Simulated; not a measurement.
# Re: one cell under several functionals

Aim: hold the geometry of Re and change the functional (LDA, PBEsol, r²SCAN), with LAPW and PAW, to see how pressure and electronic structure move. Some runs scale the volume too.

Method: DFT, scalar-relativistic, functionals as named in each step.

1 further run of the same task is left out (it didn't finish).

### Step 1. Starting point

The structure is hexagonal, space group P6_3/mmc (No. 194). The conventional cell has a = 2.603 Å, b = 2.603 Å, c = 4.162 Å, α = 90.00°, β = 90.00°, γ = 120.00°. Re (site symmetry -6m2) is surrounded by 12 Re at 2.57 to 2.60 Å.

Coordinates:

```
CELL_PARAMETERS angstrom
2.60290 0.00000 0.00000
-1.30145 2.25418 0.00000
0.00000 0.00000 4.16200
ATOMIC_POSITIONS crystal
Re 0.33333 0.66667 0.25000
Re 0.66667 0.33333 0.75000
```

Atoms are numbered in the order of the input: Re1, Re2.

### Step 2. LDA, LAPW

The input, input.yaml:

```yaml
crystal:
  lattice:
    - [2.6029010724, 0.0, 0.0]
    - [-1.3014505362, 2.2541784522, 0.0]
    - [0.0, 0.0, 4.162]
  atoms:
    - { symbol: Re, position: [0.3333333333, 0.6666666667, 0.25] }
    - { symbol: Re, position: [0.6666666667, 0.3333333333, 0.75] }
kpoints:
  mp_grid: { grid: [18, 18, 10] }
  band_path:
    path:
      - [0.0, 0.0, 0.0]
      - [0.5, 0.0, 0.0]
      - [0.3333333333, 0.3333333333, 0.0]
      - [0.0, 0.0, 0.0]
      - [0.0, 0.0, 0.5]
      - [0.5, 0.0, 0.5]
      - [0.3333333333, 0.3333333333, 0.5]
      - [0.0, 0.0, 0.5]
      - [0.5, 0.0, 0.5]
    npoints: 5
scf:
  occupations: { method: fermi_dirac, width: 0.05 }
hamiltonian:
  xc: lda
  pseudopotentials: { kind: all_electron, lapw: { basis_error: 0.00025 } }
output:
  forces: true
  stress: true
  eigenvalues: true
```

Launch:

```bash
dft run input.yaml --threads 1 --pin off --max-ram 2048MiB --backend cpu --events-out ev --progress --plain --runs-dir out
```

The log of the run (excerpt; [...] marks lines left out):

```text
LAPW: plane waves up to 10.071 Å⁻¹, error target 2.5e-4 eV per atom; small_component_spin mean_spin; Re in spheres of 1.283 Å, 45 of its electrons in bands, Dirac shells []
[...]
Pseudopotentials: kind: all_electron
Pseudopotential: Re, LAPW, valence charge 45, Koelling and Harmon's equation, gaussian nucleus
Functional definition: SPW92
[...]
Crystal: 2 atoms, lattice volume = 24.420 Å³
Basis set: ecut = 386.4057715630434 eV, 403 PW (Γ), exchange–correlation at level 2
Bands: 54, of which v1, the nominal top of the filled ones, is band 45 counted from 1 (44 counted from 0)
Symmetry: 24 space group operations
Space group: P63/mmc (ITA 194), of the structure as read, at distance tolerance 2.9e-5 Å
k-points: 222 of 3240
[...]
SCF iter   1: F=—  HF=-907784.660623 eV  |F-HF|=—  |Δ(HF+E_count)|=         —  Δρ=2.96e-2  dr2=8.53e-2  ethr=9.44e-5  ⟨swp⟩=3.0  Hψ=74734  notcnv=0
[...]
SCF iter   8: F=-907784.378492 eV  HF=-907784.378492 eV  |F-HF|=2.01e-8  |Δ(HF+E_count)|=   1.73e-7  Δρ=1.61e-5  dr2=4.90e-8  ethr=1.00e-9  ⟨swp⟩=2.0  Hψ=35165  notcnv=0
[...]
NSCF: frozen V_eff on 41 k-points
SCF converged after 8 iterations
Free energy (F): -907784.378492 eV
[...]
E sigma→0 (E₀):  -907784.372779 eV
Entropy (-TS):   -0.011426 eV (-5.713 meV/atom)
Fermi energy:    37.502722 eV
[...]
--- Forces (eV/Å), atoms counted from 1 ---
  atom   1  Re    -0.00000000     0.00000000     0.00000000
  atom   2  Re     0.00000000    -0.00000000     0.00000000
[...]
--- Stress (GPa, compression-positive) ---
       88.852095      -0.000000       0.000000
       -0.000000      88.852095       0.000000
        0.000000       0.000000      96.175980
  P = ⅓ Tr σ = 91.2934 GPa (912.934 kbar)
--- Band table (eV; the first three rows and the last of 222) ---
[...]
```

Run time: 1.9 min. Hardware: 1 thread of Arm Neoverse V2, shared host; peak memory 1.1 GiB.

In short: pressure 91.29 GPa; no gap.

### Step 3. LDA, PAW

input.yaml, as its differences from that of step 2:

```diff
@@ -26,3 +26,3 @@
   xc: lda
-  pseudopotentials: { kind: all_electron, lapw: { basis_error: 0.00025 } }
+  pseudopotentials: { kind: paw }
 output:
@@ -31 +31,2 @@
   eigenvalues: true
+  efg: { contact_densities: true }
```

Launch:

```bash
dft run input.yaml --threads 1 --pin off --max-ram 2048MiB --backend cpu --events-out ev --progress --plain --runs-dir out
```

The log of the run (excerpt; [...] marks lines left out):

```text
Re: output.efg is read without spin–orbit coupling, which moves field gradients at and beside such atoms by some per cent and up to a factor of two; PAW files take it under magnetization.noncollinear and magnetization.spin_orbit
[...]
Pseudopotentials: kind: paw
Pseudopotential: Re, paw, valence charge 15, recommended cutoff 420 eV (normal)
Functional definition: SPW92
[...]
Crystal: 2 atoms, lattice volume = 24.420 Å³
Basis set: ecut = 420 eV, 487 PW (Γ)
Bands: 19, of which v1, the nominal top of the filled ones, is band 15 counted from 1 (14 counted from 0)
Symmetry: 24 space group operations
Space group: P63/mmc (ITA 194), of the structure as read, at distance tolerance 2.9e-5 Å
k-points: 222 of 3240
[...]
SCF iter   1: F=—  HF=-21214.248386 eV  |F-HF|=—  |Δ(HF+E_count)|=         —  Δρ=1.12e-2  dr2=1.05e-2  ethr=1.77e-3  ⟨swp⟩=5.7  Hψ=20184  notcnv=0
[...]
  atom   2  Re     0.00000000    -0.00000000     0.00000000
[...]
--- Stress (GPa, compression-positive) ---
       89.216873      -0.000000       0.000000
        0.000000      89.216873       0.000000
        0.000000       0.000000      96.572677
  P = ⅓ Tr σ = 91.6688 GPa (916.688 kbar)
--- PAW observables at the nuclei: V_zz in 10²¹ V/m², potentials from the cell's mean, atoms counted from 1 ---
  atom   1  Re V_zz =    -8.618783   η = 0.0000   by run symmetry: allowed
            electrostatic potential = -15152.260599 V   contact ρ = 9507499.925226 e/Å³
  atom   2  Re V_zz =    -8.618783   η = 0.0000   by run symmetry: allowed
            electrostatic potential = -15152.260599 V   contact ρ = 9507499.925226 e/Å³
--- Band table (eV; the first three rows and the last of 222) ---
  k-point 0: bands = ["-50.4468", "-50.1551", "-13.6096", "-11.6639", "-11.6639", "-11.3354", "-11.3354", "-11.2587", "18.2764", "21.2098", "27.0681", "27.0681", "27.2730", "28.2247", "28.2247", "29.2902", "29.2902", "30.7980", "33.4925"]
[...]
```

It took 5.7 s on 1 thread of Arm Neoverse V2, shared host; peak memory 0.39 GiB.

This run gives: pressure 91.67 GPa; no gap; Vzz Re1 -8.62 (η = 0.00) (10²¹ V/m²).

### Step 4. LDA, LAPW, volume × 0.96

The input, input.yaml:

```yaml
crystal:
  lattice:
    - [2.5677224212, 0.0, 0.0]
    - [-1.2838612106, 2.2237128466, 0.0]
    - [0.0, 0.0, 4.1057498614]
  atoms:
    - { symbol: Re, position: [0.3333333333, 0.6666666667, 0.25] }
    - { symbol: Re, position: [0.6666666667, 0.3333333333, 0.75] }
kpoints:
  mp_grid: { grid: [18, 18, 10] }
scf:
  occupations: { method: fermi_dirac, width: 0.05 }
hamiltonian:
  xc: lda
  pseudopotentials: { kind: all_electron, lapw: { basis_error: 0.00025 } }
output:
  forces: true
  stress: true
  eigenvalues: true
```

Launch:

```bash
dft run input.yaml --threads 1 --pin off --max-ram 2048MiB --backend cpu --events-out ev --progress --plain --runs-dir out
```

The log of the run (excerpt; [...] marks lines left out):

```text
LAPW: plane waves up to 10.250 Å⁻¹, error target 2.5e-4 eV per atom; small_component_spin mean_spin; Re in spheres of 1.266 Å, 45 of its electrons in bands, Dirac shells []
[...]
Pseudopotentials: kind: all_electron
Pseudopotential: Re, LAPW, valence charge 45, Koelling and Harmon's equation, gaussian nucleus
Functional definition: SPW92
[...]
Crystal: 2 atoms, lattice volume = 23.443 Å³
Basis set: ecut = 400.29119422445825 eV, 403 PW (Γ), exchange–correlation at level 2
Bands: 54, of which v1, the nominal top of the filled ones, is band 45 counted from 1 (44 counted from 0)
Symmetry: 24 space group operations
Space group: P63/mmc (ITA 194), of the structure as read, at distance tolerance 2.9e-5 Å
k-points: 222 of 3240
[...]
SCF iter   1: F=—  HF=-907783.980955 eV  |F-HF|=—  |Δ(HF+E_count)|=         —  Δρ=2.94e-2  dr2=7.87e-2  ethr=8.70e-5  ⟨swp⟩=3.0  Hψ=74982  notcnv=0
[...]
SCF iter   8: F=-907783.723404 eV  HF=-907783.723404 eV  |F-HF|=1.42e-8  |Δ(HF+E_count)|=   1.33e-7  Δρ=1.50e-5  dr2=3.89e-8  ethr=8.23e-10  ⟨swp⟩=2.0  Hψ=35160  notcnv=0
[...]
SCF converged after 8 iterations
Free energy (F): -907783.723404 eV
[...]
E sigma→0 (E₀):  -907783.718086 eV
Entropy (-TS):   -0.010636 eV (-5.318 meV/atom)
Fermi energy:    39.224062 eV
[...]
--- Forces (eV/Å), atoms counted from 1 ---
  atom   1  Re    -0.00000000     0.00000000     0.00000000
  atom   2  Re     0.00000000    -0.00000000     0.00000000
[...]
--- Stress (GPa, compression-positive) ---
      122.044248      -0.000000       0.000000
        0.000000     122.044248       0.000000
        0.000000       0.000000     129.839042
  P = ⅓ Tr σ = 124.6425 GPa (1246.425 kbar)
--- Band table (eV; the first three rows and the last of 222) ---
[...]
```

Run time: 1.7 min. Hardware: 1 thread of Arm Neoverse V2, shared host; peak memory 1.1 GiB.

Read from it: pressure 124.64 GPa; no gap.

### Step 5. LDA, PAW, volume × 0.96

input.yaml, as its differences from that of step 4:

```diff
@@ -14,3 +14,3 @@
   xc: lda
-  pseudopotentials: { kind: all_electron, lapw: { basis_error: 0.00025 } }
+  pseudopotentials: { kind: paw }
 output:
@@ -19 +19,2 @@
   eigenvalues: true
+  efg: { contact_densities: true }
```

Launch:

```bash
dft run input.yaml --threads 1 --pin off --max-ram 2048MiB --backend cpu --events-out ev --progress --plain --runs-dir out
```

The log of the run (excerpt; [...] marks lines left out):

```text
Re: output.efg is read without spin–orbit coupling, which moves field gradients at and beside such atoms by some per cent and up to a factor of two; PAW files take it under magnetization.noncollinear and magnetization.spin_orbit
[...]
Pseudopotentials: kind: paw
Pseudopotential: Re, paw, valence charge 15, recommended cutoff 420 eV (normal)
Functional definition: SPW92
[...]
Crystal: 2 atoms, lattice volume = 23.443 Å³
Basis set: ecut = 420 eV, 463 PW (Γ)
Bands: 19, of which v1, the nominal top of the filled ones, is band 15 counted from 1 (14 counted from 0)
Symmetry: 24 space group operations
Space group: P63/mmc (ITA 194), of the structure as read, at distance tolerance 2.9e-5 Å
k-points: 222 of 3240
[...]
SCF iter   1: F=—  HF=-21213.589647 eV  |F-HF|=—  |Δ(HF+E_count)|=         —  Δρ=1.15e-2  dr2=9.93e-3  ethr=1.77e-3  ⟨swp⟩=5.7  Hψ=20374  notcnv=0
[...]
  atom   1  Re    -0.00000000     0.00000000     0.00000000
  atom   2  Re     0.00000000    -0.00000000     0.00000000
[...]
--- Stress (GPa, compression-positive) ---
      122.605613       0.000000       0.000000
        0.000000     122.605613       0.000000
        0.000000       0.000000     130.442322
  P = ⅓ Tr σ = 125.2178 GPa (1252.178 kbar)
--- PAW observables at the nuclei: V_zz in 10²¹ V/m², potentials from the cell's mean, atoms counted from 1 ---
  atom   1  Re V_zz =    -8.300578   η = 0.0000   by run symmetry: allowed
            electrostatic potential = -15154.187899 V   contact ρ = 9507516.366510 e/Å³
  atom   2  Re V_zz =    -8.300578   η = 0.0000   by run symmetry: allowed
            electrostatic potential = -15154.187899 V   contact ρ = 9507516.366510 e/Å³
--- Band table (eV; the first three rows and the last of 222) ---
  k-point 0: bands = ["-49.1011", "-48.7548", "-12.4479", "-10.2366", "-10.2366", "-9.8666", "-9.8666", "-9.7824", "19.4040", "22.2217", "28.2738", "28.2738", "28.4952", "29.5045", "29.5045", "30.6275", "30.6275", "32.3863", "35.0559"]
[...]
```

It took 4.5 s on 1 thread of Arm Neoverse V2, shared host; peak memory 0.39 GiB.

Result: pressure 125.22 GPa; no gap; Vzz Re1 -8.30 (η = 0.00) (10²¹ V/m²).

### Step 6. PBEsol, LAPW

The input, input.yaml:

```yaml
crystal:
  lattice:
    - [2.6029010724, 0.0, 0.0]
    - [-1.3014505362, 2.2541784522, 0.0]
    - [0.0, 0.0, 4.162]
  atoms:
    - { symbol: Re, position: [0.3333333333, 0.6666666667, 0.25] }
    - { symbol: Re, position: [0.6666666667, 0.3333333333, 0.75] }
kpoints:
  mp_grid: { grid: [18, 18, 10] }
  band_path:
    path:
      - [0.0, 0.0, 0.0]
      - [0.5, 0.0, 0.0]
      - [0.3333333333, 0.3333333333, 0.0]
      - [0.0, 0.0, 0.0]
      - [0.0, 0.0, 0.5]
      - [0.5, 0.0, 0.5]
      - [0.3333333333, 0.3333333333, 0.5]
      - [0.0, 0.0, 0.5]
      - [0.5, 0.0, 0.5]
    npoints: 5
scf:
  occupations: { method: fermi_dirac, width: 0.05 }
hamiltonian:
  xc: pbesol
  pseudopotentials: { kind: all_electron, lapw: { basis_error: 0.00025 } }
output:
  forces: true
  stress: true
  eigenvalues: true
```

Launch:

```bash
dft run input.yaml --threads 1 --pin off --max-ram 2048MiB --backend cpu --events-out ev --progress --plain --runs-dir out
```

The log of the run (excerpt; [...] marks lines left out):

```text
LAPW: plane waves up to 10.073 Å⁻¹, error target 2.5e-4 eV per atom; small_component_spin mean_spin; Re in spheres of 1.283 Å, 45 of its electrons in bands, Dirac shells []
[...]
Pseudopotentials: kind: all_electron
Pseudopotential: Re, LAPW, valence charge 45, Koelling and Harmon's equation, gaussian nucleus
Functional definition: PBEsol
[...]
Crystal: 2 atoms, lattice volume = 24.420 Å³
Basis set: ecut = 386.566060134925 eV, 403 PW (Γ), exchange–correlation at level 2
Bands: 54, of which v1, the nominal top of the filled ones, is band 45 counted from 1 (44 counted from 0)
Symmetry: 24 space group operations
Space group: P63/mmc (ITA 194), of the structure as read, at distance tolerance 2.9e-5 Å
k-points: 222 of 3240
[...]
SCF iter   1: F=—  HF=-908043.343759 eV  |F-HF|=—  |Δ(HF+E_count)|=         —  Δρ=3.10e-2  dr2=9.42e-2  ethr=1.04e-4  ⟨swp⟩=3.0  Hψ=74516  notcnv=0
[...]
SCF iter   8: F=-908043.055657 eV  HF=-908043.055657 eV  |F-HF|=2.34e-8  |Δ(HF+E_count)|=   2.26e-7  Δρ=1.66e-5  dr2=5.21e-8  ethr=1.12e-9  ⟨swp⟩=2.0  Hψ=35164  notcnv=0
[...]
NSCF: frozen V_eff on 41 k-points
SCF converged after 8 iterations
Free energy (F): -908043.055657 eV
[...]
E sigma→0 (E₀):  -908043.050007 eV
Entropy (-TS):   -0.011300 eV (-5.650 meV/atom)
Fermi energy:    37.684204 eV
[...]
--- Forces (eV/Å), atoms counted from 1 ---
  atom   1  Re    -0.00000000     0.00000000     0.00000000
  atom   2  Re     0.00000000    -0.00000000     0.00000000
[...]
--- Stress (GPa, compression-positive) ---
       97.215109       0.000000       0.000000
       -0.000000      97.215109       0.000000
        0.000000       0.000000     105.518360
  P = ⅓ Tr σ = 99.9829 GPa (999.829 kbar)
--- Band table (eV; the first three rows and the last of 222) ---
[...]
```

Run time: 1.9 min. Hardware: 1 thread of Arm Neoverse V2, shared host; peak memory 1.1 GiB.

Result: pressure 99.98 GPa; no gap.

[end of part 1 of 2]
